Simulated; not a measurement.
# YCo5 (P6/mmm): from the first guess to the electronic structure, part 3 of 3

Task: find the zero-pressure cell of YCo5 (P6/mmm) and describe its electrons.

DFT LDA, scalar-relativistic, plane waves, PAW. Earlier steps stand in the parts before.

## Step 5: The electronic structure

File input.yaml:

```yaml
crystal:
  lattice:
    - [4.7704014481, 0.0, 0.0]
    - [-2.3852007241, 4.1312888403, 0.0]
    - [0.0, 0.0, 3.8571650866]
  atoms:
    - { symbol: "Y", position: [0.0, 0.0, 0.0] }
    - { symbol: Co, position: [0.3333333333, 0.6666666667, 0.0], spin: 1.54 }
    - { symbol: Co, position: [0.6666666667, 0.3333333333, 0.0], spin: 1.54 }
    - { symbol: Co, position: [0.5, 0.0, 0.5], spin: 1.55 }
    - { symbol: Co, position: [0.5, 0.5, 0.5], spin: 1.55 }
    - { symbol: Co, position: [0.0, 0.5, 0.5], spin: 1.55 }
basis:
  ecutwfc: 420
  ecutrho_ratio: 4
kpoints:
  mp_grid: { grid: [10, 10, 10] }
  band_path:
    path:
      - [[0.0, 0.0, 0.0], [0.5, 0.0, 0.0], [0.33333333, 0.33333333, 0.0], [0.0, 0.0, 0.0], [0.0, 0.0, 0.5], [0.5, 0.0, 0.5], [0.33333333, 0.33333333, 0.5], [0.0, 0.0, 0.5]]
      - [[0.5, 0.0, 0.5], [0.5, 0.0, 0.0]]
      - [[0.33333333, 0.33333333, 0.5], [0.33333333, 0.33333333, 0.0]]
    npoints: 14
hamiltonian:
  xc: lda
scf:
  occupations: { method: gaussian, width: 0.05 }
  lower_state_search: "off"
  n_extra_bands: 36
output:
  forces: true
  stress: true
  eigenvalues: true
  populations: true
  dos: { projected: true, de: 0.02, nscf_kmesh: { grid: [15, 15, 15] } }
  bader: true
magnetization:
  spin_polarized: true
checkpoint:
  read: start.run
  write: ck
  compress: false
  write_wavefunctions: false
  write_every: 100000
```

The run starts from a saved state of the same cell, the folder start.run.

The run is started by

```
dft run input.yaml --threads 2 --pin off --max-ram 5120MiB --backend cpu --events-out ev --progress --plain --runs-dir out
```

Output:

```text
Warning: RAYON_NUM_THREADS=2 ignored (pool sized by the plan → 2); use --threads N
scf.n_extra_bands = 36 over 48 filled bands (N_el = 96.0): the run solves 84 bands
Engine: dft, x86_64-unknown-linux-gnu
Pseudopotentials: kind: paw
Pseudopotential: Y, paw, valence charge 11, recommended cutoff 420 eV (normal), Y.paw
Pseudopotential: Co, paw, valence charge 17, recommended cutoff 420 eV (normal), Co.paw
Functional definition: SPW92
  exchange = slater_x
  correlation = pw_c
Crystal: 6 atoms, lattice volume = 76.017 Å³
Basis set: ecut = 420 eV, 1471 PW (Γ)
Bands: 84, of which v1, the nominal top of the filled ones, is band 48 counted from 1 (47 counted from 0)
Symmetry: 24 space group operations
Space group: P6/mmm (ITA 191), of the structure as read, at distance tolerance 4.2e-5 Å
Magnetic group: BNS 191.233 (UNI 1463), of the structure as read, at distance tolerance 4.2e-5 Å
k-points: 84 of 1000
Non-local potential: Y, projectors of the file, l = 0: 3, l = 1: 2, l = 2: 2, l = 3: 1
Non-local potential: Co, projectors of the file, l = 0: 3, l = 1: 2, l = 2: 3, l = 3: 1
PAW form: soft (Blöchl's): semilocal exchange-correlation on the pseudo side does not see the compensation charge
PAW frozen core: Y, regenerated for the run's functional, and the local potential with it (the file was generated under x = pbe(κ = 0.804, μ = 0.2195149727645171), c = pbe(β = 0.06672455060314922))
PAW frozen core: Co, regenerated for the run's functional, and the local potential with it (the file was generated under x = pbe(κ = 0.804, μ = 0.2195149727645171), c = pbe(β = 0.06672455060314922))
PAW one-centre angular grid: Y, 590 points (default); XC on 64 Gauss nodes
PAW one-centre angular grid: Co, 590 points (default); XC on 64 Gauss nodes
Initial density: read from a saved state, or passed on in memory by an earlier SCF of this step, an earlier step, the calling program or the single point that the run made first
Starting moments: Σ|m| = 7.73 μB on 5 of 6 sites; this step starts from the density that it was given
Initial wavefunctions: pseudopotential atomic-orbital guess
Functional: x = slater, c = lda
iter 1 solved again at ethr=3.07e-8 eV; its pass at ethr=3.10e-3 eV (dr2=2.95e-5 eV) is discarded
SCF iter   1: F=—  HF=-29060.003966 eV  |F-HF|=—  |Δ(HF+E_count)|=         —  Δρ=3.60e-7 (↑2.45e-7 ↓3.60e-7)  dr2=9.82e-11  dr2_m=8.40e-12  M=6.578 μB ∫|m|=7.535 μB  β_m=0.30  ethr=3.07e-8  ⟨swp⟩=5.7  Hψ=104460  notcnv=0  defer=8
eigensolver tolerance schedule: the retry pair's looser diagonalisation over-reported the residual by 300394.32 of it (diagonalisation noise at an unbounded share of the residual, at the tolerance the schedule requests for it); recorded, not acted on — ethr = c·dr2/N_el stays at c = 1.0e-1
preconditioner: auto → Kerker (q_TF=auto, 2.837 Å⁻¹)  [metal: Δε(μ)=0.007 eV  Ē_g=17.008 eV  σ=0.050 eV  W_gap=0.08  n_scr=26 (ndim 8)  ℏωp=31.3 eV  f_vac=0.000  D(μ)=9.90/eV (n_scr^D=148)]
spin=Collinear: Kerker preconditioning applied to the charge; magnetization (m = ρ↑ − ρ↓) channel mixes plain (no charge-response kernel on spin).
SCF iter   2: F=-29060.003966 eV  HF=-29060.003966 eV  |F-HF|=3.13e-10  |Δ(HF+E_count)|=   2.69e-7  Δρ=5.95e-7 (↑2.11e-7 ↓5.95e-7)  dr2=3.48e-10  dr2_m=3.44e-11  M=6.578 μB ∫|m|=7.535 μB  ethr=1.00e-12  ⟨swp⟩=8.6  Hψ=54509  notcnv=0
SCF 1 converged in 2 iterations: F = -29060.003966 eV  dr2 = 3.48e-10
NSCF: frozen V_eff on 129 k-points
NSCF: frozen V_eff on 216 k-points
SCF converged after 2 iterations
Magnetization: 6.5778 μB (51.2889 up, 44.7111 down)
Absolute magnetization: 7.5351 μB (∫|ρ↑−ρ↓|, with the PAW one-centre terms)
Spin contamination: 0.1601 ħ² per cell (⟨S²⟩ above its minimum at these occupations)
Per-site moments (μB) at R_I (Å): [(-0.1300834267313985, 1.1361044310831425), (1.3959380700552, 0.9775314251172209), (1.3959380700552, 0.9775314251172209), (1.4088739857938926, 0.9775314251172209), (1.408873985793892, 0.9775314251172209), (1.408873985793892, 0.9775314251172209)]
Free energy (F): -29060.003966 eV
Harris-Foulkes:  -29060.003966 eV  (|F-HF|=3.13e-10)
Internal energy: -29059.991591 eV  (E = F + TS)
E sigma→0 (E₀):  -29059.997779 eV
Entropy (-TS):   -0.012375 eV (-2.063 meV/atom)
Fermi energy:    17.132437 eV
--- Per-component energies (eV) ---
  E_band       = -1361.571287
  E_kinetic    = 2594.820736
  E_local      = -17176.160803  (includes V_loc(G=0)·N_el)
  E_nonlocal   = 2350.681203
  E_hartree    = 7304.447503
  E_xc         = -965.511657
  E_vxc        = -1229.128892  (∫ρ·V_xc dr)
  E_paw        = -9990.489892  (= ΣΔE_a)
  E_vpaw       = -2510.677653  (= ΣTr[D̂ρ^β])
  E_aug_tail   = 0.000148  (compensation charges beyond the density's cutoff)
  E_ewald      = -13180.199668
  E_core_change = 2.420839  (= ΣΔE_core)
  E_smearing   = -0.012375  (= −TS)
  E_closure    = -0.000000  (closes the sum)
  Σ components = -29060.003966   (vs F -29060.003966, Δ=0.00e0)
--- Forces (eV/Å), atoms counted from 1 ---
  atom   1  Y      0.00000000    -0.00000000     0.00000000
  atom   2  Co     0.00000000    -0.00000000    -0.00000000
  atom   3  Co    -0.00000000     0.00000000     0.00000000
  atom   4  Co    -0.00000000     0.00000000     0.00000000
  atom   5  Co    -0.00000000    -0.00000000     0.00000000
  atom   6  Co     0.00000000     0.00000000     0.00000000
  max |Σ_I F_I| component: 3.76e-29 eV/Å
--- Stress (GPa, compression-positive) ---
       -0.000806       0.000000       0.000000
        0.000000      -0.000806       0.000000
        0.000000       0.000000      -0.000466
  P = ⅓ Tr σ = -0.0007 GPa (-0.007 kbar)
--- Band table (eV; the first three rows and the last of 168) ---
  k-point 0 ↑: bands = ["-77.9277", "-77.8607", "-77.8607", "-77.8229", "-77.8114", "-41.8385", "-41.8002", "-41.6360", "-41.6360", "-41.5867", "-41.5288", "-41.5288", "-41.4895", "-41.4895", "-41.4565", "-41.4565", "-41.4028", "-41.4028", "-41.3915", "-41.3619", "-24.1734", "-4.3755", "-4.3755", "-4.2302", "8.8419", "11.8258", "13.0727", "13.0727", "13.1139", "13.1139", "13.2004", "13.2644", "13.4879", "13.4879", "13.9798", "14.4328", "14.4328", "14.8814", "14.8814", "15.2887", "15.3440", "15.3440", "15.7443", "15.7612", "15.7612", "16.0220", "16.0220", "17.0297", "17.0297", "17.0696", "18.5121", "18.6698", "18.6698", "18.6885", "19.5026", "19.9581", "19.9581", "21.7946", "21.7946", "26.1016", "26.3587", "26.3587", "28.3910", "28.3910", "28.9892", "29.1907", "29.1907", "29.7230", "29.9508", "32.0937", "32.0937", "32.5336", "33.0925", "36.2235", "36.2235", "37.1001", "37.1001", "39.8724", "40.9361", "40.9361", "41.4330", "41.6932", "41.7671", "41.7671"]
  k-point 1 ↑: bands = ["-77.9262", "-77.8607", "-77.8607", "-77.8229", "-77.8129", "-41.8505", "-41.7898", "-41.6340", "-41.6340", "-41.5746", "-41.5533", "-41.5533", "-41.4649", "-41.4649", "-41.4563", "-41.4563", "-41.4052", "-41.4052", "-41.3915", "-41.3728", "-24.1724", "-4.3743", "-4.3743", "-4.2486", "8.9613", "11.8602", "12.9759", "13.0647", "13.0647", "13.1195", "13.1195", "13.2474", "13.5239", "13.5239", "14.3509", "14.4991", "14.4991", "14.7839", "14.7839", "15.2327", "15.4741", "15.4741", "15.7391", "15.7647", "15.7647", "16.0397", "16.0397", "16.8862", "16.8862", "17.0697", "18.0076", "18.4979", "18.5968", "18.5968", "19.6372", "19.6372", "19.9218", "22.2777", "22.2777", "26.2197", "26.2197", "26.5097", "28.1263", "28.1263", "28.1498", "29.0550", "29.2083", "29.2083", "31.6812", "32.5250", "32.6573", "32.7209", "32.7209", "35.7379", "35.7379", "37.7156", "37.7156", "39.1260", "40.8502", "40.8502", "41.5821", "41.7508", "41.7772", "41.7772"]
  k-point 2 ↑: bands = ["-77.9220", "-77.8607", "-77.8607", "-77.8228", "-77.8171", "-41.8776", "-41.7592", "-41.6285", "-41.6285", "-41.5869", "-41.5869", "-41.5470", "-41.4554", "-41.4554", "-41.4312", "-41.4312", "-41.4116", "-41.4116", "-41.4044", "-41.3915", "-24.1699", "-4.3711", "-4.3711", "-4.2962", "9.3100", "11.9444", "12.5794", "12.9508", "12.9508", "13.2532", "13.2532", "13.3627", "13.6322", "13.6322", "14.6292", "14.6292", "14.6325", "14.6325", "14.9825", "15.0776", "15.7197", "15.7197", "15.7254", "15.7842", "15.7842", "16.1127", "16.1127", "16.5082", "16.5082", "16.8672", "17.0697", "18.3795", "18.3795", "18.4504", "19.1057", "19.1057", "20.5351", "23.2595", "23.2595", "25.8345", "25.8345", "26.6840", "27.1849", "27.7378", "27.7378", "29.1535", "29.1535", "29.4611", "31.3047", "33.0174", "33.6243", "34.1595", "34.1595", "35.3273", "35.3273", "38.0529", "38.6541", "38.6541", "40.6514", "40.6514", "40.8084", "41.8046", "41.8046", "41.9162"]
  k-point 83 ↓: bands = ["-76.2418", "-76.2354", "-76.2133", "-76.2053", "-76.2043", "-40.2082", "-40.1667", "-40.0796", "-40.0494", "-40.0399", "-39.9329", "-39.9206", "-39.9103", "-39.9048", "-39.8789", "-39.8464", "-39.8430", "-39.8340", "-39.8338", "-39.8066", "-24.2509", "-4.5196", "-4.4880", "-4.4797", "12.5379", "12.8975", "13.0777", "13.1753", "13.8815", "13.9247", "14.7118", "14.7658", "14.8244", "14.8679", "15.0006", "15.5415", "15.6046", "15.6363", "15.6795", "15.8100", "15.9764", "16.3744", "16.7782", "16.8042", "17.1302", "17.1971", "17.3343", "17.4067", "17.6155", "17.9385", "18.0886", "18.4827", "18.7912", "18.8727", "19.7062", "21.5694", "21.5805", "21.8839", "22.4338", "23.0306", "27.5509", "27.9197", "28.3086", "28.3850", "29.7911", "31.2353", "31.2475", "32.1511", "32.3290", "33.2737", "34.0619", "34.2253", "35.0117", "35.4209", "35.7440", "36.3795", "36.6870", "38.5607", "39.3387", "39.4163", "39.7586", "40.3284", "40.3781", "40.8426"]
--- Löwdin populations: 6 sites ---
  site symbol       q [e]    m [muB]
     0      Y     11.2041    -0.3514
     1     Co     16.7465     1.4148
     2     Co     16.7465     1.4148
     3     Co     16.7781     1.4254
     4     Co     16.7781     1.4254
     5     Co     16.7781     1.4254
  spilling = 0.010088 (of n_electrons = 96.000000)
--- Bader charges: 6 sites ---
  site symbol  charge [e]  shift [e]    m [muB]
     0      Y      1.5115     0.0000    -0.2000
     1     Co     -0.3026     0.0001     1.3564
     2     Co     -0.3026     0.0001     1.3564
     3     Co     -0.3021     0.0001     1.3550
     4     Co     -0.3021     0.0001     1.3550
     5     Co     -0.3021     0.0001     1.3550
  estimated error of the sums over rays = 7.7e-4 e
```

It took 2.9 min on 2 threads of Intel Xeon Platinum 8259CL at 2.50GHz (Skylake/Cascade Lake), shared host; peak memory 1.6 GiB.

In short: volume 12.669 Å³/atom, pressure 0.00 GPa, metallic, moments in the atoms' spheres Y -0.13; Co 1.40, 1.41 μB.

From the band file, the three levels under and over the Fermi level at the path's corners (eV, zero at the Fermi level):

```tsv
point	filled	empty
Γ ↑	-0.10 -0.10 -0.06	1.38 1.54 1.54
M ↑	-1.23 -1.09 -0.10	0.29 1.79 2.23
K ↑	-0.98 -0.60 -0.10	1.95 3.07 3.07
A ↑	-0.11 -0.11 -0.06	0.02 0.02 1.03
L ↑	-0.32 -0.15 -0.12	0.29 2.19 2.57
H ↑	-0.97 -0.52 -0.52	0.48 0.48 0.83
Γ ↓	-0.44 -0.07 -0.07	0.11 0.23 0.23
M ↓	-0.11 -0.07 -0.05	0.01 0.14 0.22
K ↓	-0.22 -0.22 -0.11	0.04 0.04 0.12
A ↓	-1.22 -0.49 -0.49	0.04 0.19 0.19
L ↓	-1.33 -1.04 -0.41	0.01 0.05 0.09
H ↓	-0.54 -0.35 -0.04	0.07 0.24 0.24
```

Bands that cross the Fermi level on the path (counted from 0), with the number of crossings: 50 ↑: 3, 51 ↑: 8, 42 ↓: 3, 43 ↓: 6, 44 ↓: 11, 45 ↓: 9, 46 ↓: 2.

States per cell in windows of 1 eV (zero at the Fermi level), total and by projection:

```tsv
from	to	up	down	Co 3d	Y 4d	Co 4s
-7	-6	0.46	0.37	0.10	0.03	0.59
-6	-5	0.90	0.59	0.41	0.18	0.79
-5	-4	2.58	1.02	2.38	0.31	0.74
-4	-3	6.34	2.90	7.56	0.49	0.74
-3	-2	5.75	5.08	9.51	0.48	0.45
-2	-1	7.11	5.94	11.69	0.52	0.39
-1	0	3.84	4.18	7.17	0.36	0.27
0	1	1.04	5.91	5.97	0.38	0.28
1	2	1.75	2.34	2.31	0.88	0.38
2	3	1.09	2.11	1.15	1.20	0.27
3	4	1.19	1.37	0.52	1.26	0.18
4	5	0.98	1.10	0.29	1.27	0.17
5	6	1.08	1.02	0.18	1.05	0.30
```

The projection uses the shells of the potentials' files: it has no valence p orbitals on Y, Co, so such weight is missing from the shares.

Spin moments on the atoms, as numbers (put along z; the direction is arbitrary without spin–orbit coupling):

```tsv
atom	x (μB)	y (μB)	z (μB)
Y1	0.00	0.00	-0.13
Co2	0.00	0.00	1.40
Co3	0.00	0.00	1.40
Co4	0.00	0.00	1.41
Co5	0.00	0.00	1.41
Co6	0.00	0.00	1.41
```

## Step 6: What came out

What follows sums up all 3 parts. Changes of volume or cell count from the first structure of part 1.

| quantity | value |
| --- | --- |
| space group | P6/mmm (No. 191) |
| conventional cell | a = 4.770 Å, b = 4.770 Å, c = 3.857 Å, α = 90.00°, β = 90.00°, γ = 120.00° |
| volume | 12.669 Å³/atom |
| pressure | 0.00 GPa |
| gap | none (metal) |
| states at the Fermi level | 9.1 per eV per cell |
| spin moments in spheres | Y -0.13; Co 1.40, 1.41 μB |
| Bader charges | Y +1.51; Co -0.30 e |

From the first run shown, the volume went from 14.02 to 12.67 Å³/atom (-9.6 %) in 2 runs, where the pressure is zero within 0.01 GPa. Only this one magnetic order is considered here. There is no gap at this level of theory; the largest share of the states at the Fermi level is Co 3d (92 % of the projected weight). The Bader partition leaves Y most positive, at +1.51 e. Measured lattice constant a of YCo5: 4.945 Å (290 K; powder; “Magnetic properties of YCo5 compound at high pressure”, 2018, arxiv:1806.04650). This calculation gives 4.770 Å (-3.5 %). The calculation is for 0 K without zero-point motion. Measured lattice constant c of YCo5: 3.968 Å (290 K; powder; “Magnetic properties of YCo5 compound at high pressure”, 2018, arxiv:1806.04650). This calculation gives 3.857 Å (-2.8 %).
